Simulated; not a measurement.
# Rb2NiF6: a trial structure relaxed, part 2 of 4

Where does Rb2NiF6 go from the start given, structure reported for this formula (Fm-3m, No. 225)?

DFT PBE, scalar-relativistic, plane waves, PAW. The steps go on from the part before.

**3. Coarse relaxation**

The input, input.yaml:

```yaml
crystal:
  lattice:
    - [0.0, 4.231, 4.231]
    - [4.231, 0.0, 4.231]
    - [4.231, 4.231, 0.0]
  atoms:
    - { symbol: Rb, position: [0.25, 0.25, 0.25] }
    - { symbol: Rb, position: [0.75, 0.75, 0.75] }
    - { symbol: Ni, position: [0.0, 0.0, 0.0] }
    - { symbol: F, position: [0.798, 0.202, 0.202] }
    - { symbol: F, position: [0.202, 0.798, 0.202] }
    - { symbol: F, position: [0.202, 0.798, 0.798] }
    - { symbol: F, position: [0.798, 0.202, 0.798] }
    - { symbol: F, position: [0.202, 0.202, 0.798] }
    - { symbol: F, position: [0.798, 0.798, 0.202] }
basis:
  ecutwfc: 420
kpoints:
  mp_grid: { grid: [4, 4, 4] }
hamiltonian:
  xc: pbe
scf:
  occupations: { method: gaussian, width: 0.1 }
  lower_state_search: "off"
output:
  forces: true
  stress: true
  eigenvalues: true
relax:
  adjacent_minimum: "off"
  f_tol: 0.04
  max_steps: 70
  cell: { stress_tol: 0.4 }
```

On the command line:

```sh
dft run input.yaml --threads 1 --pin off --max-ram 2560MiB --backend cpu --events-out ev --progress --plain --runs-dir out
```

The log of the run:

```text
Warning: RAYON_NUM_THREADS=1 ignored (pool sized by the plan → 1); use --threads N
Engine: dft, aarch64-unknown-linux-gnu
Pseudopotentials: kind: paw
Pseudopotential: Rb, paw, valence charge 9, recommended cutoff 420 eV (normal), Rb.paw
Pseudopotential: Ni, paw, valence charge 18, recommended cutoff 420 eV (normal), Ni.paw
Pseudopotential: F, paw, valence charge 7, recommended cutoff 420 eV (normal), F.paw
Functional definition: PBE
  parameter kappa = 0.804
  parameter beta = 0.06672455060314922
  exchange = pbe_x(kappa = kappa, mu = beta*pi^2/3)
  correlation = pbe_c(beta = beta)
Crystal: 9 atoms, lattice volume = 151.481 Å³
Basis set: ecut = 420 eV, 2891 PW (Γ), exchange–correlation on 80×80×80 points (8 copies of the dense FFT grid, shifted against one another)
Bands: 48, of which v1, the nominal top of the filled ones, is band 39 counted from 1 (38 counted from 0)
Symmetry: 48 space group operations
Space group: Fm-3m (ITA 225), of the structure as read, at distance tolerance 5.3e-5 Å
k-points: 8 of 64
Non-local potential: Rb, projectors of the file, l = 0: 3, l = 1: 2, l = 2: 2
Non-local potential: Ni, projectors of the file, l = 0: 3, l = 1: 2, l = 2: 3, l = 3: 1
Non-local potential: F, projectors of the file, l = 0: 2, l = 1: 2, l = 2: 1
PAW form: soft (Blöchl's): semilocal exchange-correlation on the pseudo side does not see the compensation charge
PAW one-centre angular grid: Rb, 110 points (default); XC on 64 Gauss nodes
PAW one-centre angular grid: Ni, 590 points (default); XC on 64 Gauss nodes
PAW one-centre angular grid: F, 110 points (default); XC on 64 Gauss nodes
Initial density: superposition of atomic densities (neutral atoms: chi_scale 0, normalization atom), corrected by the library's trained network
Initial wavefunctions: pseudopotential atomic-orbital guess
Functional: x = pbe(κ = 0.804, μ = 0.2195149727645171), c = pbe(β = 0.06672455060314922)
SCF iter   1: F=—  HF=-17227.332506 eV  |F-HF|=—  |Δ(HF+E_count)|=         —  Δρ=2.21e-3  dr2=5.69e-3  ethr=1.77e-3  ⟨swp⟩=7.1  Hψ=1572  notcnv=0  defer=5
preconditioner: auto → Resta (q_TF=auto, 2.443 Å⁻¹)  ε∞=3.5  [insulator: Δε(μ)=2.369 eV  Ē_g=15.992 eV  σ=0.100 eV  W_gap=1.00  n_scr=26 (ndim 8)  ℏωp=25.2 eV  f_vac=0.216  D(μ)=0.00/eV (n_scr^D=0)  ε∞_Penn≈3.5]
SCF iter   2: F=—  HF=-17227.337350 eV  |F-HF|=—  |Δ(HF+E_count)|=   4.84e-3  Δρ=3.79e-3  dr2=1.27e-2  ethr=7.30e-6  ⟨swp⟩=2.0  Hψ=776  notcnv=0  defer=9
SCF iter   3: F=—  HF=-17227.335710 eV  |F-HF|=—  |Δ(HF+E_count)|=   1.64e-3  Δρ=5.82e-4  dr2=1.20e-4  ethr=7.30e-6  ⟨swp⟩=2.0  Hψ=681  notcnv=0  defer=9
SCF iter   4: F=—  HF=-17227.336099 eV  |F-HF|=—  |Δ(HF+E_count)|=   3.90e-4  Δρ=2.19e-4  dr2=4.11e-5  ethr=1.54e-7  ⟨swp⟩=2.0  Hψ=625  notcnv=0  defer=9
SCF iter   5: F=—  HF=-17227.336135 eV  |F-HF|=—  |Δ(HF+E_count)|=   3.56e-5  Δρ=9.16e-5  dr2=1.12e-5  ethr=5.27e-8  ⟨swp⟩=2.0  Hψ=505  notcnv=0  defer=9
SCF iter   6: F=—  HF=-17227.336135 eV  |F-HF|=—  |Δ(HF+E_count)|=   1.06e-7  Δρ=1.02e-5  dr2=1.31e-7  ethr=1.44e-8  ⟨swp⟩=2.0  Hψ=513  notcnv=0  defer=9
SCF iter   7: F=-17227.336135 eV  HF=-17227.336135 eV  |F-HF|=2.50e-8  |Δ(HF+E_count)|=   1.91e-7  Δρ=7.16e-6  dr2=5.54e-8  ethr=1.28e-10  ⟨swp⟩=10.4  Hψ=1703  notcnv=0
SCF 1 converged in 7 iterations: F = -17227.336135 eV  dr2 = 5.54e-8
relax step   1: F+E_penalty+E_count = -17227.33613514 eV  Δ(F+E_penalty+E_count) = +0.000e0 eV  max|allowed force component| = 2.560e0 eV/Å  Δτ_max = 0.0000 Å  P = +10.114 GPa  Ω = 151.481 Å³  (7 SCF iters, dr2 threshold 1.00e-7 eV, accepted)
Crystal: 9 atoms, lattice volume = 159.621 Å³
Basis set: ecut = 420 eV, 3119 PW (Γ), exchange–correlation on 80×80×80 points (8 copies of the dense FFT grid, shifted against one another)
Initial density: handed on by an earlier stage of this run
Initial wavefunctions: those handed on with the density
iter 1 solved again at ethr=2.73e-5 eV; its pass at ethr=3.10e-3 eV (dr2=2.13e-2 eV) is discarded
SCF iter   1: F=—  HF=-17227.788743 eV  |F-HF|=—  |Δ(HF+E_count)|=         —  Δρ=5.14e-3  dr2=1.99e-2  ethr=2.73e-5  ⟨swp⟩=1.1  Hψ=1682  notcnv=0
preconditioner: auto → Resta (q_TF=auto, 2.421 Å⁻¹)  ε∞=3.5  [insulator: Δε(μ)=2.130 eV  Ē_g=15.696 eV  σ=0.100 eV  W_gap=1.00  n_scr=50 (ndim 8)  ℏωp=24.6 eV  f_vac=0.228  D(μ)=0.00/eV (n_scr^D=0)  ε∞_Penn≈3.5]
SCF iter   2: F=—  HF=-17227.788782 eV  |F-HF|=—  |Δ(HF+E_count)|=   3.90e-5  Δρ=5.87e-3  dr2=2.96e-2  ethr=2.56e-5  ⟨swp⟩=2.0  Hψ=704  notcnv=0
SCF iter   3: F=—  HF=-17227.786052 eV  |F-HF|=—  |Δ(HF+E_count)|=   2.73e-3  Δρ=2.30e-3  dr2=6.65e-3  ethr=2.56e-5  ⟨swp⟩=2.0  Hψ=704  notcnv=0
SCF iter   4: F=—  HF=-17227.784995 eV  |F-HF|=—  |Δ(HF+E_count)|=   1.06e-3  Δρ=8.28e-4  dr2=9.48e-4  ethr=8.52e-6  ⟨swp⟩=1.0  Hψ=448  notcnv=0
SCF iter   5: F=—  HF=-17227.784734 eV  |F-HF|=—  |Δ(HF+E_count)|=   2.61e-4  Δρ=2.44e-4  dr2=1.27e-4  ethr=1.21e-6  ⟨swp⟩=3.0  Hψ=685  notcnv=0
SCF iter   6: F=—  HF=-17227.784693 eV  |F-HF|=—  |Δ(HF+E_count)|=   4.14e-5  Δρ=3.77e-5  dr2=4.78e-6  ethr=1.63e-7  ⟨swp⟩=2.0  Hψ=530  notcnv=0
SCF iter   7: F=—  HF=-17227.784691 eV  |F-HF|=—  |Δ(HF+E_count)|=   1.77e-6  Δρ=5.20e-5  dr2=3.22e-6  ethr=6.13e-9  ⟨swp⟩=2.0  Hψ=628  notcnv=0
SCF iter   8: F=-17227.784690 eV  HF=-17227.784691 eV  |F-HF|=1.79e-7  |Δ(HF+E_count)|=   7.57e-7  Δρ=1.24e-5  dr2=2.04e-7  ethr=1.15e-9  ⟨swp⟩=8.2  Hψ=1731  notcnv=0
SCF 2 converged in 8 iterations: F = -17227.784690 eV  dr2 = 2.04e-7
relax step   2: F+E_penalty+E_count = -17227.78469037 eV  Δ(F+E_penalty+E_count) = -4.486e-1 eV  max|allowed force component| = 1.371e0 eV/Å  Δτ_max = 0.0094 Å  P = +4.392 GPa  Ω = 159.621 Å³  energy of the carried Pulay correction = -2.383e-2 eV  (8 SCF iters, dr2 threshold 9.00e-7 eV, accepted)
Crystal: 9 atoms, lattice volume = 154.939 Å³
Basis set: ecut = 420 eV, 2975 PW (Γ), exchange–correlation on 80×80×80 points (8 copies of the dense FFT grid, shifted against one another)
iter 1 solved again at ethr=9.91e-4 eV; its pass at ethr=3.10e-3 eV (dr2=7.73e-1 eV) is discarded
SCF iter   1: F=—  HF=-17228.087436 eV  |F-HF|=—  |Δ(HF+E_count)|=         —  Δρ=3.10e-2  dr2=7.74e-1  ethr=9.91e-4  ⟨swp⟩=1.9  Hψ=1901  notcnv=0
preconditioner: auto → Resta (q_TF=auto, 2.433 Å⁻¹)  ε∞=3.5  [insulator: Δε(μ)=1.849 eV  Ē_g=15.652 eV  σ=0.100 eV  W_gap=1.00  n_scr=26 (ndim 8)  ℏωp=25.0 eV  f_vac=0.204  D(μ)=0.00/eV (n_scr^D=0)  ε∞_Penn≈3.5]
SCF iter   2: F=—  HF=-17228.233710 eV  |F-HF|=—  |Δ(HF+E_count)|=   1.46e-1  Δρ=4.16e-2  dr2=1.68e0  ethr=9.91e-4  ⟨swp⟩=3.0  Hψ=789  notcnv=0  recentre
SCF iter   3: F=—  HF=-17228.015782 eV  |F-HF|=—  |Δ(HF+E_count)|=   2.18e-1  Δρ=1.34e-2  dr2=7.31e-2  ethr=9.91e-4  ⟨swp⟩=2.9  Hψ=813  notcnv=0  defer=17
SCF iter   4: F=—  HF=-17228.015181 eV  |F-HF|=—  |Δ(HF+E_count)|=   6.01e-4  Δρ=2.08e-3  dr2=1.63e-3  ethr=9.37e-5  ⟨swp⟩=1.8  Hψ=543  notcnv=0  defer=13
SCF iter   5: F=—  HF=-17228.015441 eV  |F-HF|=—  |Δ(HF+E_count)|=   2.61e-4  Δρ=7.72e-4  dr2=8.42e-4  ethr=2.08e-6  ⟨swp⟩=2.5  Hψ=577  notcnv=0  defer=13
SCF iter   6: F=—  HF=-17228.015292 eV  |F-HF|=—  |Δ(HF+E_count)|=   1.49e-4  Δρ=4.11e-4  dr2=2.15e-4  ethr=1.08e-6  ⟨swp⟩=2.0  Hψ=515  notcnv=0  defer=13
SCF iter   7: F=—  HF=-17228.015267 eV  |F-HF|=—  |Δ(HF+E_count)|=   2.49e-5  Δρ=1.03e-4  dr2=1.23e-5  ethr=2.75e-7  ⟨swp⟩=1.0  Hψ=361  notcnv=0  defer=13
SCF iter   8: F=—  HF=-17228.015265 eV  |F-HF|=—  |Δ(HF+E_count)|=   2.68e-6  Δρ=2.53e-5  dr2=9.19e-7  ethr=1.58e-8  ⟨swp⟩=2.0  Hψ=507  notcnv=0  defer=13
SCF iter   9: F=-17228.015265 eV  HF=-17228.015265 eV  |F-HF|=9.98e-9  |Δ(HF+E_count)|=   1.51e-7  Δρ=3.16e-6  dr2=1.60e-8  ethr=1.15e-9  ⟨swp⟩=9.6  Hψ=1451  notcnv=0
SCF 3 converged in 9 iterations: F = -17228.015265 eV  dr2 = 1.60e-8
relax step   3: F+E_penalty+E_count = -17228.01526452 eV  Δ(F+E_penalty+E_count) = -2.306e-1 eV  max|allowed force component| = 1.622e-1 eV/Å  Δτ_max = 0.0664 Å  P = +1.236 GPa  Ω = 154.939 Å³  energy of the carried Pulay correction = -1.028e-2 eV  (9 SCF iters, dr2 threshold 9.00e-7 eV, accepted)
Crystal: 9 atoms, lattice volume = 159.605 Å³
iter 1 solved again at ethr=6.90e-5 eV; its pass at ethr=3.10e-3 eV (dr2=5.38e-2 eV) is discarded
SCF iter   1: F=—  HF=-17228.019605 eV  |F-HF|=—  |Δ(HF+E_count)|=         —  Δρ=6.28e-3  dr2=5.36e-2  ethr=6.90e-5  ⟨swp⟩=1.9  Hψ=1740  notcnv=0
preconditioner: auto → Resta (q_TF=auto, 2.421 Å⁻¹)  ε∞=3.5  [insulator: Δε(μ)=1.793 eV  Ē_g=15.579 eV  σ=0.100 eV  W_gap=1.00  n_scr=50 (ndim 8)  ℏωp=24.6 eV  f_vac=0.214  D(μ)=0.00/eV (n_scr^D=0)  ε∞_Penn≈3.5]
SCF iter   2: F=—  HF=-17228.031486 eV  |F-HF|=—  |Δ(HF+E_count)|=   1.19e-2  Δρ=1.23e-2  dr2=1.53e-1  ethr=6.88e-5  ⟨swp⟩=2.4  Hψ=715  notcnv=0  recentre
SCF iter   3: F=—  HF=-17228.013435 eV  |F-HF|=—  |Δ(HF+E_count)|=   1.81e-2  Δρ=2.01e-3  dr2=3.70e-3  ethr=6.88e-5  ⟨swp⟩=2.0  Hψ=768  notcnv=0
SCF iter   4: F=—  HF=-17228.012841 eV  |F-HF|=—  |Δ(HF+E_count)|=   5.94e-4  Δρ=6.67e-4  dr2=5.94e-4  ethr=4.75e-6  ⟨swp⟩=2.6  Hψ=595  notcnv=0
SCF iter   5: F=—  HF=-17228.012710 eV  |F-HF|=—  |Δ(HF+E_count)|=   1.31e-4  Δρ=1.39e-4  dr2=3.84e-5  ethr=7.62e-7  ⟨swp⟩=1.9  Hψ=382  notcnv=0
SCF iter   6: F=—  HF=-17228.012702 eV  |F-HF|=—  |Δ(HF+E_count)|=   7.53e-6  Δρ=1.65e-4  dr2=3.16e-5  ethr=4.92e-8  ⟨swp⟩=2.0  Hψ=536  notcnv=0
SCF iter   7: F=-17228.012698 eV  HF=-17228.012698 eV  |F-HF|=3.70e-7  |Δ(HF+E_count)|=   4.09e-6  Δρ=1.69e-5  dr2=4.51e-7  ethr=1.15e-9  ⟨swp⟩=8.5  Hψ=1787  notcnv=0
SCF 4 converged in 7 iterations: F = -17228.012698 eV  dr2 = 4.51e-7
relax step   4: F+E_penalty+E_count = -17228.01269794 eV  Δ(F+E_penalty+E_count) = +2.567e-3 eV  max|allowed force component| = 2.495e-3 eV/Å  Δτ_max = 0.0087 Å  P = -0.169 GPa  Ω = 159.605 Å³  energy of the carried Pulay correction = -2.378e-2 eV  (7 SCF iters, dr2 threshold 9.00e-7 eV, accepted)
Basis set: ecut = 420 eV, 3119 PW (Γ), exchange–correlation on 90×90×90 points (8 copies of the dense FFT grid, shifted against one another)
Initial wavefunctions: pseudopotential atomic-orbital guess (no wavefunctions were taken with the density)
iter 1 solved again at ethr=4.52e-7 eV; its pass at ethr=3.10e-3 eV (dr2=3.53e-4 eV) is discarded
SCF iter   1: F=—  HF=-17228.030368 eV  |F-HF|=—  |Δ(HF+E_count)|=         —  Δρ=9.07e-4  dr2=1.21e-4  ethr=4.52e-7  ⟨swp⟩=3.0  Hψ=2529  notcnv=0
preconditioner: auto → Resta (q_TF=auto, 2.421 Å⁻¹)  ε∞=3.5  [insulator: Δε(μ)=1.796 eV  Ē_g=15.560 eV  σ=0.100 eV  W_gap=1.00  n_scr=50 (ndim 8)  ℏωp=24.6 eV  f_vac=0.211  D(μ)=0.00/eV (n_scr^D=0)  ε∞_Penn≈3.5]
SCF iter   2: F=—  HF=-17228.043175 eV  |F-HF|=—  |Δ(HF+E_count)|=   1.28e-2  Δρ=4.36e-4  dr2=5.40e-5  ethr=1.56e-7  ⟨swp⟩=2.0  Hψ=658  notcnv=0
SCF iter   3: F=—  HF=-17228.047405 eV  |F-HF|=—  |Δ(HF+E_count)|=   4.23e-3  Δρ=4.35e-4  dr2=1.59e-4  ethr=6.92e-8  ⟨swp⟩=2.0  Hψ=698  notcnv=0
SCF iter   4: F=—  HF=-17228.048399 eV  |F-HF|=—  |Δ(HF+E_count)|=   9.95e-4  Δρ=1.08e-4  dr2=6.55e-6  ethr=6.92e-8  ⟨swp⟩=2.1  Hψ=689  notcnv=0
SCF iter   5: F=—  HF=-17228.048754 eV  |F-HF|=—  |Δ(HF+E_count)|=   3.55e-4  Δρ=8.38e-6  dr2=2.44e-8  ethr=8.40e-9  ⟨swp⟩=2.0  Hψ=544  notcnv=0
SCF iter   6: F=—  HF=-17228.048755 eV  |F-HF|=—  |Δ(HF+E_count)|=   6.04e-7  Δρ=2.58e-6  dr2=6.81e-9  ethr=7.38e-12  ⟨swp⟩=7.2  Hψ=1708  notcnv=0
SCF iter   7: F=-17228.048755 eV  HF=-17228.048755 eV  |F-HF|=3.48e-9  |Δ(HF+E_count)|=  2.04e-10  Δρ=1.74e-6  dr2=3.53e-9  ethr=7.38e-12  ⟨swp⟩=4.6  Hψ=1203  notcnv=0
SCF 5 converged in 7 iterations: F = -17228.048755 eV  dr2 = 3.53e-9
relax step   5: F+E_penalty+E_count = -17228.04875466 eV  Δ(F+E_penalty+E_count) = -3.606e-2 eV  max|allowed force component| = 4.126e-3 eV/Å  Δτ_max = 0.0000 Å  P = +0.293 GPa  Ω = 159.605 Å³  stress off target by 2.93e-1 GPa  SCF on the basis re-selected at this cell (its energy is not comparable with the rows above)  (7 SCF iters)
basis re-selected at this cell: Δ(F+E_penalty+E_count) = -3.606e-2 eV, ΔP = +0.462 GPa vs the last step (what re-selecting the basis moved, of the pressure what is left beyond the Pulay correction that the steps carried, after the strain that the cell walked since its last selection, with what the two solves' SCF thresholds leave and, on support functions, any second-order correction that the steps lacked; it is no measure of the basis error at this ecutwfc). The dense FFT grid was sized anew with the basis: this SCF ran on 45×45×45 points, the steps before it on 40×40×40, so part of this shift can come from that change (see relax.cell in the input reference). This SCF's stress stands 2.93e-1 GPa from its target on what of the cell is left free (relax.cell.stress_tol is 4.00e-1 GPa) and its largest allowed force component is 4.13e-3 eV/Å (relax.f_tol is 4.00e-2 eV/Å): within both
SCF converged after 7 iterations
Free energy (F): -17228.048755 eV
Harris-Foulkes:  -17228.048755 eV  (|F-HF|=3.48e-9)
Internal energy: -17228.048755 eV  (E = F + TS)
E sigma→0 (E₀):  -17228.048755 eV
Fermi energy:    1.980122 eV
--- Per-component energies (eV) ---
  E_band       = -1008.520962
  E_kinetic    = 1894.185558
  E_local      = -12294.557104  (includes V_loc(G=0)·N_el)
  E_nonlocal   = 1408.742275
  E_hartree    = 4972.781038
  E_xc         = -824.348106
  E_vxc        = -996.096352  (∫ρ·V_xc dr)
  E_paw        = -8052.725422  (= ΣΔE_a)
  E_vpaw       = -966.366086  (= ΣTr[D̂ρ^β])
  E_aug_tail   = 0.013344  (compensation charges beyond the density's cutoff)
  E_ewald      = -4332.140337
  E_smearing   = -0.000000  (= −TS)
  E_closure    = -0.000000  (closes the sum)
  Σ components = -17228.048755   (vs F -17228.048755, Δ=0.00e0)
--- Forces (eV/Å), atoms counted from 1 ---
  atom   1  Rb     0.00000000     0.00000000     0.00000000
  atom   2  Rb     0.00000000    -0.00000000    -0.00000000
  atom   3  Ni    -0.00000000    -0.00000000     0.00000000
  atom   4  F      0.00412557     0.00000000     0.00000000
  atom   5  F      0.00000000     0.00412557     0.00000000
  atom   6  F     -0.00412557    -0.00000000    -0.00000000
  atom   7  F     -0.00000000    -0.00412557    -0.00000000
  atom   8  F     -0.00000000     0.00000000     0.00412557
  atom   9  F      0.00000000    -0.00000000    -0.00412557
  max |Σ_I F_I| component: 2.60e-18 eV/Å
--- Stress (GPa, compression-positive) ---
        0.293124       0.000000      -0.000000
        0.000000       0.293124       0.000000
       -0.000000       0.000000       0.293124
  P = ⅓ Tr σ = 0.2931 GPa (2.931 kbar)
--- Band table (eV; the first three rows and the last of 8) ---
  k-point 0: bands = ["-102.8023", "-63.1325", "-63.1325", "-63.1325", "-21.6546", "-21.5713", "-19.9046", "-19.2928", "-19.2928", "-19.2928", "-19.1989", "-19.1989", "-5.9558", "-5.9558", "-5.9558", "-5.7038", "-5.7038", "-5.7038", "-3.1779", "-3.1517", "-3.1517", "-2.2419", "-2.2419", "-2.2419", "-1.7448", "-1.7448", "-1.7448", "-0.1074", "-0.1074", "-0.1074", "0.0442", "0.0442", "0.0442", "0.5155", "0.5155", "0.5155", "1.0440", "1.0440", "1.0440", "3.1153", "3.1153", "8.0386", "10.5790", "10.5790", "11.2640", "11.2640", "11.2640", "13.3924"]
  k-point 1: bands = ["-102.8023", "-63.1325", "-63.1325", "-63.1325", "-21.6357", "-21.5775", "-19.9198", "-19.2996", "-19.2891", "-19.2891", "-19.2035", "-19.2035", "-5.8984", "-5.8984", "-5.8381", "-5.7170", "-5.7170", "-5.6679", "-3.1717", "-3.1717", "-3.0993", "-2.3507", "-2.2735", "-2.2735", "-1.8428", "-1.6986", "-1.6986", "-0.1547", "-0.1547", "-0.1502", "-0.0801", "0.0224", "0.0224", "0.4686", "0.4686", "0.4850", "1.0043", "1.0477", "1.0477", "3.0789", "3.0789", "8.6736", "10.9573", "10.9573", "11.0695", "11.6567", "11.6567", "13.0770"]
  k-point 2: bands = ["-102.8023", "-63.1325", "-63.1325", "-63.1325", "-21.6017", "-21.5985", "-19.9353", "-19.3064", "-19.2850", "-19.2850", "-19.2085", "-19.2085", "-5.8061", "-5.8061", "-5.7643", "-5.7643", "-5.6828", "-5.6588", "-3.1916", "-3.1916", "-3.0174", "-2.4667", "-2.3066", "-2.3066", "-1.9446", "-1.6525", "-1.6525", "-0.3374", "-0.1992", "-0.1992", "-0.0496", "0.0024", "0.0024", "0.4176", "0.4176", "0.4510", "0.9644", "1.0508", "1.0508", "3.0438", "3.0438", "9.8944", "10.2582", "11.6742", "11.6742", "11.9925", "11.9925", "12.7025"]
  k-point 7: bands = ["-102.8023", "-63.1325", "-63.1325", "-63.1325", "-21.5954", "-21.5954", "-19.9463", "-19.3024", "-19.2885", "-19.2885", "-19.2156", "-19.2040", "-5.8193", "-5.7798", "-5.7408", "-5.7408", "-5.6277", "-5.5945", "-3.2456", "-3.1802", "-2.9543", "-2.4439", "-2.4439", "-2.3417", "-1.7695", "-1.7351", "-1.7351", "-0.2154", "-0.2154", "-0.1783", "-0.1783", "-0.1363", "-0.0575", "0.3531", "0.4335", "0.4335", "0.9921", "0.9921", "1.0745", "2.9387", "3.0697", "10.6318", "10.7897", "10.7897", "11.7278", "11.8579", "11.8579", "12.6961"]
--- Relaxed structure (4 steps of the walk, 4 accepted, 1 SCFs on fresh bases) ---
  F+E_penalty+E_count = -17228.04875466 eV   max|allowed force component| = 4.126e-3 eV/Å   (the final SCF, on the basis selected at the relaxed cell)
  cell:  # Å, volume = 159.6047 Å³
    - [3.3119918213821344e-34, 4.305317573516942, 4.305317573516942]
    - [4.305317573516942, 3.3119918213821327e-34, 4.305317573516942]
    - [4.305317573516942, 4.305317573516942, -2.038148813158236e-34]
  atoms:
    - { symbol: Rb, position: [0.25, 0.25, 0.25] }
    - { symbol: Rb, position: [0.7499999999999999, 0.7499999999999999, 0.7499999999999999] }
    - { symbol: Ni, position: [9.111181890158941e-20, -4.555590945079505e-20, 1.3666772835238383e-19] }
    - { symbol: F, position: [0.7900748471889916, 0.20992515281100843, 0.20992515281100843] }
    - { symbol: F, position: [0.20992515281100843, 0.7900748471889916, 0.20992515281100843] }
    - { symbol: F, position: [0.20992515281100854, 0.7900748471889915, 0.7900748471889916] }
    - { symbol: F, position: [0.7900748471889915, 0.20992515281100854, 0.7900748471889916] }
    - { symbol: F, position: [0.2099251528110084, 0.2099251528110084, 0.7900748471889916] }
    - { symbol: F, position: [0.7900748471889915, 0.7900748471889915, 0.20992515281100854] }
```

Run time: 27 s. Hardware: 1 thread of Arm Neoverse V1, shared host; peak memory 0.42 GiB.

The steps of the relaxation:

```csv
step,E - E(step 1) (eV/cell),largest force component (eV/Å),pressure (GPa),volume (Å³)
1,0.0000,2.5601,10.11,151.48
2,-0.4486,1.3707,4.39,159.62
3,-0.6791,0.1622,1.24,154.94
4,-0.6766,0.0025,-0.17,159.60
5,-0.7126,0.0041,0.29,159.60
```

Step 1 is the start. Step 5 repeats the geometry before it on a plane-wave basis chosen anew for that cell, so its energy need not be comparable with the rows above. The walk judges its steps with a correction for the finite basis (Pulay term) that this column leaves out, so accepted steps can climb here and lower ones be refused.

Lengths and angles in the start's conventional setting:

|  | before | after | change |
| --- | --- | --- | --- |
| a (Å) | 8.462 | 8.611 | +1.8 % |
| b (Å) | 8.462 | 8.611 | +1.8 % |
| c (Å) | 8.462 | 8.611 | +1.8 % |
| volume (Å³/atom) | 16.83 | 17.73 | +5.4 % |
| shortest distance (Å) | 1.709 | 1.808 | +5.7 % |
| space group (0.01 Å) | Fm-3m | Fm-3m | same |

The run keeps the 48 symmetry operations of the start, so it could not have lowered the symmetry.

(Part 2 of 4 ends here.)
